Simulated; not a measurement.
# F on a Mo(110) slab cut from the Im-3m phase: a line through an energy map, part 2 of 4

Aim: follow the energy of F on a Mo(110) slab cut from the Im-3m phase (3 atoms of substrate and one adsorbate in a 1 × 1 cell) along one coordinate, position of F4 along the first surface vector, from above Mo3, with the other held at height of F4 above the plane of Mo3 = 2.27 Å.

DFT PBE, scalar-relativistic, plane waves, PAW. Earlier steps stand in the parts before.

**5. Grid point (0.91 Å, 2.27 Å)**

The COD entry's cell or inner coordinates are ideal or old and differ from later refinements, so a difference from it is no clean test against experiment.

File input.yaml:

```yaml
crystal:
  lattice:
    - [2.7370454666, 0.0, 0.0]
    - [-0.9123484889, 2.5805112132, 0.0]
    - [0.0, 0.0, 21.3082440453]
  atoms:
    - { symbol: Mo, position: [0.5, 0.5, 0.187720771] }
    - { symbol: Mo, position: [0.0, 0.0, 0.2888166432] }
    - { symbol: Mo, position: [0.5, 0.5, 0.3899074944] }
    - { symbol: F, position: [0.8333333333, 0.5, 0.4964390319], spin: 1.0 }
basis:
  ecutwfc: 420
kpoints:
  mp_grid: { grid: [10, 10, 1] }
hamiltonian:
  xc: pbe
  pseudopotentials: { kind: paw, paw: { folder: soft_1 } }
scf:
  occupations: { method: gaussian, width: 0.1 }
output:
  forces: true
  eigenvalues: true
  populations: true
magnetization:
  spin_polarized: true
efield:
  axis: 3
  dipole_correction: true
  ramp_width: 0.04
```

Launch:

```bash
> dft run input.yaml --threads 1 --pin off --max-ram 3072MiB --backend cpu --events-out ev --progress --plain --runs-dir out
```

Standard output:

```text
[... 42 lines left out ...]
SCF 1 converged in 13 iterations: F = -15672.970985 eV  dr2 = 4.46e-10
WARN: the starting moments were not kept: the SCF closed with an absolute magnetisation of 1.6e-5 μB, where they sum to 1 μB in size (1 site). That is at most 0.1 of that sum. Measured as dr2_m measures the in/out step, that magnetisation stands 7.1e-11 eV from none, at or under the dr2_threshold of 1.0e-7 eV: it is no larger than a step whose dr2_m would equal this threshold. The system may hold no moment; this SCF shows only that its start led to no more than that. To try another start: raise the starting moments (crystal.atoms[].spin, magnetization.per_species, magnetization.initial_magnetization, or on a non-collinear deck that types none of these the spinor_matrix: blocks that start its atoms; where the total moment is fixed, keep their sum and leave initial_magnetization as it is; typed ones take the place of any that the run laid by itself, positive ones on a crystal's lanthanoids without a Hubbard term where scf.initial_density.shell_occupations: [] is typed) or, if the notice of its spin-set hold's release reads "site moments contracting" or "site moments show no strong build", lengthen the hold (scf.mixing.spin_hold: { on: { confirm: 4 } }). Each may lead to a state that holds a moment. A second SCF, from the converged charge density, with the starting moments and any scf.initial_density.shell_occupations laid on it anew, would have followed, and was not run: the deck does not ask for one (magnetization.retry_lost_moments is false, the default). To let it run, set magnetization.retry_lost_moments: true and run the deck again, where that key's refused combinations let it; where memory then withholds it, that run's warning says so.
SCF converged after 13 iterations
Magnetization: 0.0000 μB (24.5000 up, 24.5000 down)
Absolute magnetization: 0.0000 μB (∫|ρ↑−ρ↓|, with the PAW one-centre terms)
Spin contamination: 0.0000 ħ² per cell (⟨S²⟩ above its minimum at these occupations)
Per-site moments (μB) at R_I (Å): [(1.918217136480517e-6, 1.1020477297954832), (-1.7409157082914538e-6, 1.1020121451455807), (4.44994470190191e-6, 1.0091742959850543), (4.755604622992192e-6, 1.0091742959850543)]
Free energy (F): -15672.970985 eV
Harris-Foulkes:  -15672.970985 eV  (|F-HF|=9.09e-12)
Internal energy: -15672.951400 eV  (E = F + TS)
E sigma→0 (E₀):  -15672.961193 eV
Entropy (-TS):   -0.019584 eV (-4.896 meV/atom)
Fermi energy:    1.939131 eV
Dipole field:    D = -0.263412 V/Å  (p = -0.219084 e·Å, saw-weighted, corrected)
Work function:   Φ+ = 10.2318 eV   Φ− = 4.6188 eV
Levels:          The Fermi level and band energies are counted from a zero that moves with the ramp; work functions are not
--- Per-component energies (eV) ---
  E_band       = -998.543095
  E_kinetic    = 1453.616460
  E_local      = -46397.705637  (includes V_loc(G=0)·N_el)
  E_nonlocal   = 533.130591
  E_hartree    = 22360.262358
  E_xc         = -600.890360
  E_vxc        = -751.339092  (∫ρ·V_xc dr)
  E_paw        = -9839.020053  (= ΣΔE_a)
  E_vpaw       = -550.336813  (= ΣTr[D̂ρ^β])
  E_aug_tail   = 0.000831  (compensation charges beyond the density's cutoff)
  E_efield     = 0.028855  (sawtooth field / dipole correction)
  E_vefield    = -6.434194  (∫n·V_field dr)
  E_ewald      = 16817.625554
  E_smearing   = -0.019584  (= −TS)
  E_closure    = 0.000000  (closes the sum)
  Σ components = -15672.970985   (vs F -15672.970985, Δ=0.00e0)
--- Forces (eV/Å), atoms counted from 1 ---
  atom   1  Mo     0.02392079     0.01779053     0.03354939
  atom   2  Mo    -0.12841043    -0.03674424    -0.27581148
  atom   3  Mo     0.40356761     0.06502087     4.00110064
  atom   4  F     -0.29907672    -0.04606719    -3.75884297
  max |Σ_I F_I| component: 4.43e-6 eV/Å
--- Band table (eV; the first three rows and the last of 104) ---
  k-point 0 ↑: bands = ["-59.4385", "-59.2521", "-59.0331", "-33.9186", "-33.3485", "-33.0854", "-32.8443", "-32.8145", "-32.7624", "-32.7047", "-32.5563", "-32.4435", "-18.2463", "-4.5338", "-3.1828", "-2.9757", "-1.3392", "-0.6625", "-0.3520", "0.4215", "0.6486", "0.9739", "1.0194", "1.5790", "1.8414", "2.6490", "3.1506", "3.2765", "3.3438", "3.5673"]
  k-point 1 ↑: bands = ["-59.4230", "-59.2407", "-59.0240", "-33.8903", "-33.3882", "-33.0925", "-32.9284", "-32.8752", "-32.7610", "-32.7302", "-32.6034", "-32.4820", "-18.2174", "-4.2274", "-2.8878", "-2.6785", "-1.2677", "-0.6228", "-0.3116", "0.3704", "0.3973", "0.7879", "1.2512", "1.5311", "1.7763", "2.0323", "2.9422", "3.0669", "3.3200", "3.5898"]
  k-point 2 ↑: bands = ["-59.3819", "-59.2109", "-59.0003", "-33.8210", "-33.5206", "-33.2208", "-33.0756", "-32.9488", "-32.9034", "-32.7408", "-32.7084", "-32.5102", "-18.1407", "-3.4817", "-2.2712", "-2.1207", "-1.1207", "-0.5903", "-0.1408", "-0.0137", "0.1192", "0.5876", "0.9434", "1.4823", "1.7182", "1.9812", "2.8819", "3.0480", "3.2381", "3.5624"]
  k-point 51 ↓: bands = ["-59.2032", "-59.0383", "-58.8331", "-34.0650", "-33.8159", "-33.5810", "-33.5436", "-33.5211", "-33.2878", "-33.1426", "-33.0035", "-32.7283", "-17.7604", "-3.1951", "-2.9524", "-2.8068", "-2.0940", "-1.0759", "-0.9037", "-0.2492", "0.3446", "0.8309", "1.7262", "2.5941", "2.9343", "3.3741", "4.7774", "4.9108", "5.3485", "5.8410"]
--- Löwdin populations: 4 sites ---
  site symbol       q [e]    m [muB]
     0     Mo     13.9712     0.0000
     1     Mo     13.8686    -0.0000
     2     Mo     13.5785     0.0000
     3      F      7.3222     0.0000
  spilling = 0.005296 (of n_electrons = 49.000000)
```

Run time: 35 s. Hardware: 1 thread of Intel Xeon 6975P-C (Granite Rapids), shared host; peak memory 0.63 GiB.

From the log: work function 10.23 eV (top face), 4.62 eV (bottom face); dipole along +c -0.219 e·Å per cell.

**6. Point (1.37 Å, 2.27 Å)**

input.yaml: that of step 5 with these lines changed.

```diff
@@ -9,3 +9,3 @@
     - { symbol: Mo, position: [0.5, 0.5, 0.3899074944] }
-    - { symbol: F, position: [0.8333333333, 0.5, 0.4964390319], spin: 1.0 }
+    - { symbol: F, position: [1.0, 0.5, 0.4964390319], spin: 1.0 }
 basis:
@@ -23,2 +23,6 @@
   populations: true
+  write_density: true
+  write_potential: true
+  elf: true
+  volumetric_format: npy
 magnetization:
```

Launch:

```bash
> dft run input.yaml --threads 1 --pin off --max-ram 3072MiB --backend cpu --events-out ev --progress --plain --runs-dir out
```

Standard output:

```text
[... 44 lines left out ...]
SCF 1 converged in 15 iterations: F = -15672.905074 eV  dr2 = 1.44e-10
WARN: the starting moments were not kept: the SCF closed with an absolute magnetisation of 3.0e-5 μB, where they sum to 1 μB in size (1 site). That is at most 0.1 of that sum. Measured as dr2_m measures the in/out step, that magnetisation stands 1.0e-10 eV from none, at or under the dr2_threshold of 1.0e-7 eV: it is no larger than a step whose dr2_m would equal this threshold. The system may hold no moment; this SCF shows only that its start led to no more than that. To try another start: raise the starting moments (crystal.atoms[].spin, magnetization.per_species, magnetization.initial_magnetization, or on a non-collinear deck that types none of these the spinor_matrix: blocks that start its atoms; where the total moment is fixed, keep their sum and leave initial_magnetization as it is; typed ones take the place of any that the run laid by itself, positive ones on a crystal's lanthanoids without a Hubbard term where scf.initial_density.shell_occupations: [] is typed) or, if the notice of its spin-set hold's release reads "site moments contracting" or "site moments show no strong build", lengthen the hold (scf.mixing.spin_hold: { on: { confirm: 4 } }). Each may lead to a state that holds a moment. A second SCF, from the converged charge density, with the starting moments and any scf.initial_density.shell_occupations laid on it anew, would have followed, and was not run: the deck does not ask for one (magnetization.retry_lost_moments is false, the default). To let it run, set magnetization.retry_lost_moments: true and run the deck again, where that key's refused combinations let it; where memory then withholds it, that run's warning says so.
SCF converged after 15 iterations
Magnetization: 0.0000 μB (24.5000 up, 24.5000 down)
Absolute magnetization: 0.0000 μB (∫|ρ↑−ρ↓|, with the PAW one-centre terms)
Spin contamination: 0.0000 ħ² per cell (⟨S²⟩ above its minimum at these occupations)
Per-site moments (μB) at R_I (Å): [(1.2047191049852267e-5, 1.1020477297954832), (3.0778806726631733e-7, 1.1020121451455807), (3.4276056662233397e-6, 1.0933782666441698), (1.781927333045303e-6, 1.0933782666441698)]
Free energy (F): -15672.905074 eV
Harris-Foulkes:  -15672.905074 eV  (|F-HF|=3.46e-11)
Internal energy: -15672.884625 eV  (E = F + TS)
E sigma→0 (E₀):  -15672.894849 eV
Entropy (-TS):   -0.020449 eV (-5.112 meV/atom)
Fermi energy:    1.950576 eV
Dipole field:    D = -0.262685 V/Å  (p = -0.218479 e·Å, saw-weighted, corrected)
Work function:   Φ+ = 10.2095 eV   Φ− = 4.6121 eV
Levels:          The Fermi level and band energies are counted from a zero that moves with the ramp; work functions are not
--- Per-component energies (eV) ---
  E_band       = -998.033645
  E_kinetic    = 1453.325852
  E_local      = -46392.249310  (includes V_loc(G=0)·N_el)
  E_nonlocal   = 533.153734
  E_hartree    = 22357.824379
  E_xc         = -600.800672
  E_vxc        = -751.215924  (∫ρ·V_xc dr)
  E_paw        = -9838.986777  (= ΣΔE_a)
  E_vpaw       = -550.281840  (= ΣTr[D̂ρ^β])
  E_aug_tail   = 0.000836  (compensation charges beyond the density's cutoff)
  E_efield     = 0.028696  (sawtooth field / dipole correction)
  E_vefield    = -6.416592  (∫n·V_field dr)
  E_ewald      = 16814.818638
  E_smearing   = -0.020449  (= −TS)
  E_closure    = -0.000000  (closes the sum)
  Σ components = -15672.905074   (vs F -15672.905074, Δ=0.00e0)
--- Forces (eV/Å), atoms counted from 1 ---
  atom   1  Mo     0.00000000     0.00000000     0.01059986
  atom   2  Mo     0.00000000     0.00000000    -0.22255006
  atom   3  Mo     0.00000000     0.00000000     3.91479226
  atom   4  F      0.00000000     0.00000000    -3.70283929
  max |Σ_I F_I| component: 2.76e-6 eV/Å
--- Band table (eV; the first three rows and the last of 104) ---
  k-point 0 ↑: bands = ["-59.4375", "-59.2506", "-59.0231", "-33.9143", "-33.3415", "-33.0880", "-32.8393", "-32.8147", "-32.7572", "-32.7024", "-32.5483", "-32.4316", "-18.2127", "-4.5261", "-3.1844", "-2.9729", "-1.3384", "-0.5894", "-0.2522", "0.4404", "0.6626", "0.9721", "1.0031", "1.5276", "1.8420", "2.6372", "3.1510", "3.2741", "3.3518", "3.5785"]
  k-point 1 ↑: bands = ["-59.4221", "-59.2393", "-59.0139", "-33.8860", "-33.3827", "-33.0944", "-32.9269", "-32.8688", "-32.7579", "-32.7279", "-32.5952", "-32.4702", "-18.1837", "-4.2197", "-2.8906", "-2.6762", "-1.2664", "-0.5296", "-0.2308", "0.3759", "0.3954", "0.8008", "1.3171", "1.4485", "1.7670", "2.0009", "2.9459", "3.0773", "3.3234", "3.6229"]
  k-point 2 ↑: bands = ["-59.3809", "-59.2098", "-58.9899", "-33.8171", "-33.5180", "-33.2211", "-33.0717", "-32.9417", "-32.8986", "-32.7385", "-32.7029", "-32.4990", "-18.1069", "-3.4739", "-2.2855", "-2.1100", "-1.1093", "-0.4756", "-0.1171", "-0.0328", "0.1478", "0.6683", "0.9670", "1.4700", "1.6001", "1.9897", "2.8913", "3.0721", "3.2371", "3.5878"]
  k-point 51 ↓: bands = ["-59.2024", "-59.0375", "-58.8225", "-34.0595", "-33.8104", "-33.5835", "-33.5396", "-33.5110", "-33.2887", "-33.1358", "-32.9961", "-32.7224", "-17.7251", "-3.1896", "-2.9418", "-2.8035", "-2.0900", "-1.0626", "-0.8820", "-0.2350", "0.4081", "0.9099", "1.6844", "2.6740", "2.8852", "3.3218", "4.7781", "4.8512", "5.3737", "5.8427"]
--- Löwdin populations: 4 sites ---
  site symbol       q [e]    m [muB]
     0     Mo     13.9716     0.0000
     1     Mo     13.8650     0.0000
     2     Mo     13.5758     0.0000
     3      F      7.3264     0.0000
  spilling = 0.005329 (of n_electrons = 49.000000)
```

It took 42 s on 1 thread of Intel Xeon 6975P-C (Granite Rapids), shared host; peak memory 0.63 GiB.

This gives work function 10.21 eV (top face), 4.61 eV (bottom face); dipole along +c -0.218 e·Å per cell.

Plane-averaged electrostatic potential energy of an electron across the slab, counted from the Fermi level:

z (Å), V (eV) and a bar:
```
     0.00       4.61 #########################
     0.30       4.60 #########################
     0.59       4.59 #########################
     0.89       4.57 #########################
     1.48       4.45 #########################
     1.78       4.28 #########################
     2.07       3.95 ########################
     2.37       3.28 ########################
     2.66       1.96 #######################
     2.96      -0.67 ####################
     3.26      -6.79 ###############
     3.85     -21.58 #
     4.14     -21.68 #
     4.44     -15.75 ######
     4.74      -7.49 ##############
     5.03      -2.97 ##################
     5.33      -5.53 ################
     5.62     -13.46 ########
     6.21     -22.79 
     6.51     -18.19 ####
     6.81      -9.86 ############
     7.10      -3.58 #################
     7.40      -4.06 #################
     7.69     -10.97 ###########
     7.99     -19.03 ###
     8.58     -20.15 ##
     8.88     -12.31 ##########
     9.17      -3.49 ##################
     9.47       1.97 #######################
     9.77       4.82 #########################
    10.06       3.65 ########################
    10.36       0.58 #####################
    10.95       3.72 ########################
    11.25       8.55 ############################
    11.54       9.77 ##############################
    11.84      10.08 ##############################
    12.13      10.17 ##############################
    12.43      10.20 ##############################
    12.73      10.20 ##############################
    13.32      10.21 ##############################
    13.61      10.21 ##############################
    13.91      10.21 ##############################
    14.21      10.21 ##############################
    14.50      10.21 ##############################
    14.80      10.21 ##############################
    15.09      10.21 ##############################
    15.69      10.21 ##############################
    15.98      10.21 ##############################
    16.28      10.21 ##############################
    16.57      10.21 ##############################
```

By site:

| atom | Löwdin electrons |
| --- | --- |
| Mo1 | 13.97 |
| Mo2 | 13.87 |
| Mo3 | 13.58 |
| F4 | 7.33 |

The Löwdin counts miss 0.26 of the 49 electrons, which the atomic orbitals do not span, so they are no charges.

Density in a lattice plane of the grid's cell (edges 2.74 and 21.31 Å, at 0.500 of the third edge), which holds Mo and F.

Values in e/Å³, 12 rows by 6 columns:
```
 0.00  0.00  0.00  0.00  0.00  0.00
 0.00  0.00  0.00  0.00  0.00  0.00
 0.00  0.00  0.00  0.00  0.00  0.00
 0.00  0.00  0.00  0.00  0.00  0.00
 0.00  0.00  0.00  0.00  0.00  0.00
13.28  4.45  0.37  0.06  0.37  4.45
 0.23  0.47  2.28  4.20  2.28  0.47
 0.28  0.29  0.35  0.40  0.35  0.29
 0.27  0.29  0.32  0.34  0.32  0.29
 0.31  0.69  3.30  5.60  3.30  0.69
 0.01  0.01  0.01  0.01  0.01  0.01
 0.00  0.00  0.00  0.00  0.00  0.00
```
Columns run along the first of these edges and rows up along the second, over one cell in 6 and 12 even steps from the bottom left corner. Atoms in the plane (fractional): Mo at (0.50, 0.19), Mo at (0.50, 0.39), F at (1.00, 0.50).

ELF in the same plane.

Ten even steps from ' ' (0.00) to '@' (0.80):
```
            
            
            
            
            
            
            
            
==--      --
**@@**  **@@
++--..  ..--
--++%%**%%++
++----++----
------==----
++++======++
--==%%**%%==
++::==##==::
--::      ::
            
            
```
Columns run along the first of these edges and rows up along the second, over one cell in 6 and 20 even steps from the bottom left corner. Atoms in the plane (fractional): Mo at (0.50, 0.19), Mo at (0.50, 0.39), F at (1.00, 0.50).

Both are smooth fields of the valence electrons: close to the nuclei they are not physical.

Outside the cores ELF peaks at 0.84 in the shell around F, 0.6 Å from F; 0.54 between the atoms, 1.8 Å from Mo.

(Part 2 of 4 ends here.)
